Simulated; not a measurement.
**WS2: interstitial H**

Aim: put interstitial H into a supercell of WS2, relax it, and see where its spin, its levels and any extra charge sit.

The COD entry's cell or inner coordinates are ideal or old and differ from later refinements, so a difference from it is no clean test against experiment.

Computed with an electronic-structure code (DFT PBE, scalar-relativistic, plane waves, PAW, unless a step's input says otherwise).

## Step 1: The starting structure

It takes space group P6_3/mmc (No. 194, hexagonal). The conventional cell has a = 3.180 Å, b = 3.180 Å, c = 12.500 Å, α = 90.00°, β = 90.00°, γ = 120.00°. W (site symmetry -6m2) is surrounded by 6 S at 2.41 Å. S (site symmetry 3m) has 3 W at 2.41 Å as nearest neighbours.

Coordinates:

```
W S
1.0
     9.54000    0.00000    0.00000
    -4.77000    8.26188    0.00000
     0.00000    0.00000   12.50000
W S
18 36
Direct
  0.11111 0.22222 0.25000
  0.11111 0.55556 0.25000
  0.11111 0.88889 0.25000
  0.44444 0.22222 0.25000
  0.44444 0.55556 0.25000
  0.44444 0.88889 0.25000
  0.77778 0.22222 0.25000
  0.77778 0.55556 0.25000
  0.77778 0.88889 0.25000
  0.22222 0.11111 0.75000
  0.22222 0.44444 0.75000
  0.22222 0.77778 0.75000
  0.55556 0.11111 0.75000
  0.55556 0.44444 0.75000
  0.55556 0.77778 0.75000
  0.88889 0.11111 0.75000
  0.88889 0.44444 0.75000
  0.88889 0.77778 0.75000
  0.11111 0.22222 0.62500
  0.11111 0.55556 0.62500
  0.11111 0.88889 0.62500
  0.44444 0.22222 0.62500
  0.44444 0.55556 0.62500
  0.44444 0.88889 0.62500
  0.77778 0.22222 0.62500
  0.77778 0.55556 0.62500
  0.77778 0.88889 0.62500
  0.22222 0.11111 0.12500
  0.22222 0.44444 0.12500
  0.22222 0.77778 0.12500
  0.55556 0.11111 0.12500
  0.55556 0.44444 0.12500
  0.55556 0.77778 0.12500
  0.88889 0.11111 0.12500
  0.88889 0.44444 0.12500
  0.88889 0.77778 0.12500
  0.11111 0.22222 0.87500
  0.11111 0.55556 0.87500
  0.11111 0.88889 0.87500
  0.44444 0.22222 0.87500
  0.44444 0.55556 0.87500
  0.44444 0.88889 0.87500
  0.77778 0.22222 0.87500
  0.77778 0.55556 0.87500
  0.77778 0.88889 0.87500
  0.22222 0.11111 0.37500
  0.22222 0.44444 0.37500
  0.22222 0.77778 0.37500
  0.55556 0.11111 0.37500
  0.55556 0.44444 0.37500
  0.55556 0.77778 0.37500
  0.88889 0.11111 0.37500
  0.88889 0.44444 0.37500
  0.88889 0.77778 0.37500
```

The runs take a perfect supercell of 54 atoms; the defect goes to fractional position (0.500, 0.250, 0.000).

## Step 2: The perfect supercell

Input file input.yaml:

```yaml
crystal:
  lattice:
    - [9.54, 0.0, 0.0]
    - [-4.77, 8.261882, 0.0]
    - [0.0, 0.0, 12.5]
  atoms:
    - { symbol: W, position: [0.111111, 0.222222, 0.25] }
    - { symbol: W, position: [0.111111, 0.555556, 0.25] }
    - { symbol: W, position: [0.111111, 0.888889, 0.25] }
    - { symbol: W, position: [0.444444, 0.222222, 0.25] }
    - { symbol: W, position: [0.444444, 0.555556, 0.25] }
    - { symbol: W, position: [0.444444, 0.888889, 0.25] }
    - { symbol: W, position: [0.777778, 0.222222, 0.25] }
    - { symbol: W, position: [0.777778, 0.555556, 0.25] }
    - { symbol: W, position: [0.777778, 0.888889, 0.25] }
    - { symbol: W, position: [0.222222, 0.111111, 0.75] }
    - { symbol: W, position: [0.222222, 0.444444, 0.75] }
    - { symbol: W, position: [0.222222, 0.777778, 0.75] }
    - { symbol: W, position: [0.555556, 0.111111, 0.75] }
    - { symbol: W, position: [0.555556, 0.444444, 0.75] }
    - { symbol: W, position: [0.555556, 0.777778, 0.75] }
    - { symbol: W, position: [0.888889, 0.111111, 0.75] }
    - { symbol: W, position: [0.888889, 0.444444, 0.75] }
    - { symbol: W, position: [0.888889, 0.777778, 0.75] }
    - { symbol: S, position: [0.111111, 0.222222, 0.625] }
    - { symbol: S, position: [0.111111, 0.555556, 0.625] }
    - { symbol: S, position: [0.111111, 0.888889, 0.625] }
    - { symbol: S, position: [0.444444, 0.222222, 0.625] }
    - { symbol: S, position: [0.444444, 0.555556, 0.625] }
    - { symbol: S, position: [0.444444, 0.888889, 0.625] }
    - { symbol: S, position: [0.777778, 0.222222, 0.625] }
    - { symbol: S, position: [0.777778, 0.555556, 0.625] }
    - { symbol: S, position: [0.777778, 0.888889, 0.625] }
    - { symbol: S, position: [0.222222, 0.111111, 0.125] }
    - { symbol: S, position: [0.222222, 0.444444, 0.125] }
    - { symbol: S, position: [0.222222, 0.777778, 0.125] }
    - { symbol: S, position: [0.555556, 0.111111, 0.125] }
    - { symbol: S, position: [0.555556, 0.444444, 0.125] }
    - { symbol: S, position: [0.555556, 0.777778, 0.125] }
    - { symbol: S, position: [0.888889, 0.111111, 0.125] }
    - { symbol: S, position: [0.888889, 0.444444, 0.125] }
    - { symbol: S, position: [0.888889, 0.777778, 0.125] }
    - { symbol: S, position: [0.111111, 0.222222, 0.875] }
    - { symbol: S, position: [0.111111, 0.555556, 0.875] }
    - { symbol: S, position: [0.111111, 0.888889, 0.875] }
    - { symbol: S, position: [0.444444, 0.222222, 0.875] }
    - { symbol: S, position: [0.444444, 0.555556, 0.875] }
    - { symbol: S, position: [0.444444, 0.888889, 0.875] }
    - { symbol: S, position: [0.777778, 0.222222, 0.875] }
    - { symbol: S, position: [0.777778, 0.555556, 0.875] }
    - { symbol: S, position: [0.777778, 0.888889, 0.875] }
    - { symbol: S, position: [0.222222, 0.111111, 0.375] }
    - { symbol: S, position: [0.222222, 0.444444, 0.375] }
    - { symbol: S, position: [0.222222, 0.777778, 0.375] }
    - { symbol: S, position: [0.555556, 0.111111, 0.375] }
    - { symbol: S, position: [0.555556, 0.444444, 0.375] }
    - { symbol: S, position: [0.555556, 0.777778, 0.375] }
    - { symbol: S, position: [0.888889, 0.111111, 0.375] }
    - { symbol: S, position: [0.888889, 0.444444, 0.375] }
    - { symbol: S, position: [0.888889, 0.777778, 0.375] }
basis:
  ecutwfc: 420
  fft_grid_basis: typed
kpoints:
  mp_grid: { grid: [3, 3, 1] }
hamiltonian:
  xc: pbe
  pseudopotentials: { kind: paw }
scf:
  occupations: { method: gaussian, width: 0.05 }
output:
  forces: true
  stress: false
  eigenvalues: true
  bader: false
  write_density: true
  volumetric_format: npy
```

On the command line:

```console
> dft run input.yaml --threads 8 --pin off --max-ram 16384MiB --backend cpu --events-out ev --progress --plain --runs-dir out
```

Output, cut to the lines that bear on the results:

```text
Warning: the atoms were moved onto the symmetric positions of the space group found under crystal.symmetry.tolerance 1.0e-5 (fractional; no operation is sought that the atoms, as they stand in a round, miss by more than twice it, and no atom is moved by as much as it), and the run uses [...]
Warning: RAYON_NUM_THREADS=8 ignored (pool sized by the plan → 8); use --threads N
[...]
Pseudopotentials: kind: paw
Pseudopotential: W, paw, valence charge 14, recommended cutoff 420 eV (normal), W.paw
Pseudopotential: S, paw, valence charge 6, recommended cutoff 420 eV (normal), S.paw
Functional definition: PBE
[...]
Crystal: 54 atoms, lattice volume = 985.229 Å³
Basis set: ecut = 420 eV, 19181 PW (Γ), exchange–correlation on 128×128×180 points (8 copies of the dense FFT grid, shifted against one another)
[...]
k-points: 3 of 9
[...]
SCF iter   1: F=—  HF=-219444.885369 eV  |F-HF|=—  |Δ(HF+E_count)|=         —  Δρ=5.01e-3  dr2=1.28e-1  ethr=1.77e-3  ⟨swp⟩=6.0  Hψ=3605  notcnv=0
[...]
SCF iter   7: F=-219444.968546 eV  HF=-219444.968546 eV  |F-HF|=1.53e-8  |Δ(HF+E_count)|=   2.22e-7  Δρ=8.67e-7  dr2=1.21e-8  ethr=2.14e-11  ⟨swp⟩=9.7  Hψ=3632  notcnv=0
[...]
SCF converged after 7 iterations
Free energy (F): -219444.968546 eV
[...]
E sigma→0 (E₀):  -219444.968546 eV
Fermi energy:    11.836224 eV
[...]
--- Forces (eV/Å), atoms counted from 1 ---
  atom   1  W      0.00000000    -0.00000000    -0.00000000
  atom   2  W      0.00000000    -0.00000000    -0.00000000
  atom   3  W      0.00000000    -0.00000000    -0.00000000
  atom   4  W     -0.00000000    -0.00000000    -0.00000000
  atom   5  W     -0.00000000    -0.00000000    -0.00000000
  atom   6  W      0.00000000    -0.00000000    -0.00000000
  atom   7  W      0.00000000    -0.00000000    -0.00000000
  atom   8  W     -0.00000000    -0.00000000    -0.00000000
[...]
--- Band table (eV) ---
[...]
```

It took 12 s on 8 threads of Arm Neoverse N1, shared host; peak memory 3.9 GiB.

(Continued in part 2 of 4.)
